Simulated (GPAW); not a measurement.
A run of GPAW 26.7.0:

The input run.py:

```python
from ase import Atoms
from ase.dft.bandgap import bandgap
from ase.io import write
from ase.units import GPa
from gpaw import GPAW, PW, setup_paths

setup_paths.insert(0, '.')

atoms = Atoms(['Te', 'Te', 'Cd', 'Cd'],
              cell=[[4.6332671542, 0.0, 0.0],
                    [-2.3166335771, 4.012527058, 0.0],
                    [0.0, 0.0, 7.60243218]],
              scaled_positions=[[0.6666666667, 0.3333333333, 0.87463544],
                                [0.3333333333, 0.6666666667, 0.37463544],
                                [0.6666666667, 0.3333333333, 0.50036456],
                                [0.3333333333, 0.6666666667, 0.00036456]],
              pbc=True)

calc = GPAW(mode=PW(600),
            xc='PBEsol',
            kpts={'size': (6, 6, 3), 'gamma': True},
            occupations={'name': 'fermi-dirac', 'width': 0.05},
            nbands=31,
            convergence={'density': 1e-05, 'energy': 1e-05},
            maxiter=150,
            txt='gpaw.txt')
atoms.calc = calc
energy = atoms.get_potential_energy()
forces = atoms.get_forces()
stress = atoms.get_stress()
calc.write('gs.gpw')
write('result.traj', atoms)
print(f'Energy: {energy:.6f} eV')
print('Forces (eV/A):')
print(forces.round(4))
print('Stress (GPa):', (stress / GPa).round(3))
print('Fermi level:', round(calc.get_fermi_level(), 4), 'eV')
print(f'Gap: {bandgap(calc)[0]:.4f} eV, direct: {bandgap(calc, direct=True)[0]:.4f} eV')

path = atoms.cell.bandpath('GMKGALHA,LM,KH', npoints=60, eps=1e-4)
bs_calc = calc.fixed_density(kpts=path, symmetry='off', nbands=55,
                             convergence={'bands': 'CBM+6.0', 'eigenstates': 1e-6}, txt='bands.txt')
bs = bs_calc.band_structure()
bs.write('bs.json')
print(f'Gap on the path: {bandgap(bs_calc)[0]:.4f} eV')
```

Potentials or basis: PAW data sets generated in the run's folder for this functional, pw.

Launch:

```console
$ gpaw-setup -f PBEsol Cd Te
$ OMP_NUM_THREADS=1 python run.py
```

Hardware: 1 thread of Intel(R) Xeon(R) Processor @ 2.50GHz (Skylake/Cascade Lake), on a shared host.

Problem. Estimate the wall time of this run.

Solution. Wall time 7.2 min on 1 thread of Intel(R) Xeon(R) Processor @ 2.50GHz (Skylake/Cascade Lake) (shared host), peak memory 0.59 GiB. Counts: scf iterations 15, plane waves 4740, bands 31, k points 17.
